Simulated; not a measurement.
**Ba (Fm-3m): convergence test of the k-point mesh from a Python script**

A script is to give a convergence test of the k-point mesh; the system is Ba (Fm-3m).

All numbers are computed with the Python package of the program. Level of theory: DFT PBE, plane waves, PAW.

### Step 1. Starting point

It takes space group Fm-3m (No. 225, cubic). Conventional cell: a = 6.465 Å, b = 6.465 Å, c = 6.465 Å, α = 90.00°, β = 90.00°, γ = 90.00°.

The script reads ba.extxyz:

```xyz
1
Lattice="0.0 3.232665 3.232665 3.232665 0.0 3.232665 3.232665 3.232665 0.0" Properties=species:S:1:pos:R:3 pbc="T T T"
Ba    0.00000000    0.00000000    0.00000000
```

### Step 2. Script

Input file kconv_ba.py:

```python
'''Convergence of Ba with the k-point mesh.'''

import warnings

import dft as az
import matplotlib.pyplot as plt

warnings.simplefilter('ignore', az.DeckWarning)

cell = az.Crystal.from_extxyz('ba.extxyz')

base = cell.calculation()
base = base.occupations(az.OccupationsMethod.FERMI_DIRAC, width=0.1)
base = base.functional('pbe')
base = base.stress()

rows = []
for value in [0.8, 0.6, 0.5, 0.4, 0.33]:
    summary = base.kpoints(spacing=value).run(threads=1).report
    rows.append((value, summary['free_energy_ev'] / len(summary['lattice']['sites']), summary['n_iterations'], sum(summary['stress_gpa'][i][i] for i in range(3)) / 3, summary['n_kpoints']))

print('spacing (1/A)   F/atom (eV)    iterations       P (GPa)      k-points')
for row in rows:
    print(f'{str(row[0]):>12s}  {row[1]:12.5f}  {row[2]:12d}  {row[3]:12.3f}  {row[4]:12d}')

# differences from the last row
for row in rows[:-1]:
    shift = 1000 * (row[1] - rows[-1][1])
    print(f'{row[0]}: {shift:+.2f} meV/atom' + ('  (within 1 meV)' if abs(shift) < 1 else ''))
plt.figure(figsize=(4.5, 3))
plt.plot([str(row[0]) for row in rows], [1000 * (row[1] - rows[-1][1]) for row in rows], 'o-')
plt.xlabel('spacing (1/A)')
plt.ylabel('F - F(last) (meV/atom)')
plt.tight_layout()
plt.savefig('kconv.png', dpi=100)
```

### Step 3. The calls as engine input

The engine receives this input (first run):

```yaml
crystal:
  lattice:
    - [0.0, 3.232665, 3.232665]
    - [3.232665, 0.0, 3.232665]
    - [3.232665, 3.232665, 0.0]
  atoms:
    - { symbol: Ba, position: [0.0, 0.0, 0.0] }
kpoints:
  mp_grid:
    kspacing: 0.8
hamiltonian:
  xc: pbe
scf:
  occupations:
    method: fermi_dirac
    width: 0.1
output:
  stress: true
```

### Step 4. Running it

Started as:

```sh
> python kconv_ba.py
```

What it wrote:

```text
spacing (1/A)   F/atom (eV)    iterations       P (GPa)      k-points
         0.8   -5949.44819             6        -0.555             4
         0.6   -5949.44819             6        -0.555             4
         0.5   -5949.55835             6        -0.256             8
         0.4   -5949.55152             6        -0.435            10
        0.33   -5949.54208             6        -0.401            16
0.8: +93.89 meV/atom
0.6: +93.89 meV/atom
0.5: -16.27 meV/atom
0.4: -9.45 meV/atom
```

Wall time 3.5 s (1 thread of Intel Xeon Platinum 8375C at 2.90GHz (Ice Lake), shared host); peak memory 0.41 GiB.

### Step 5. What changed from run to run

The engine's inputs for some of the other runs:

Run 3, against run 1:

```diff
@@ -10 +10 @@
-    kspacing: 0.8
+    kspacing: 0.5
```

Run 4, against run 1:

```diff
@@ -10 +10 @@
-    kspacing: 0.8
+    kspacing: 0.4
```

Run 5, against run 1:

```diff
@@ -10 +10 @@
-    kspacing: 0.8
+    kspacing: 0.33
```

### Step 6. The runs side by side

From the records of these 5 runs:

| run | k spacing | energy from run 5 (meV/atom) | pressure (GPa) | SCF cycles | CPU time (s) |
| --- | --- | --- | --- | --- | --- |
| 1 | 0.8 | 93.89 | -0.56 | 6 | 0.36 |
| 2 | 0.6 | 93.89 | -0.56 | 6 | 0.29 |
| 3 | 0.5 | -16.27 | -0.26 | 6 | 0.39 |
| 4 | 0.4 | -9.45 | -0.44 | 6 | 0.53 |
| 5 | 0.33 | 0.00 | -0.40 | 6 | 0.62 |

Energies are free energies F = E - TS of the smeared occupations. 

### Step 7. Summary of results

| quantity | value |
| --- | --- |
| runs compared | 5 |
| last run but one, from the last | -9.45 meV/atom |
| within 5 meV/atom of the last run from | no earlier run |

In words: The last two runs still differ by 9.4 meV/atom, so the sweep hasn't reached convergence. The error takes both signs: k-point sampling isn't variational, and a metal's Fermi surface makes it slow. Reading the output:
- The smearing is wide enough that free energy and stress hold a thermal part of the electrons.
- This isn't the structure that Ba takes at ambient conditions.
- Shifts are counted from the finest mesh, which is itself no proven limit. The structure needn't be the phase that is stable at ambient conditions.
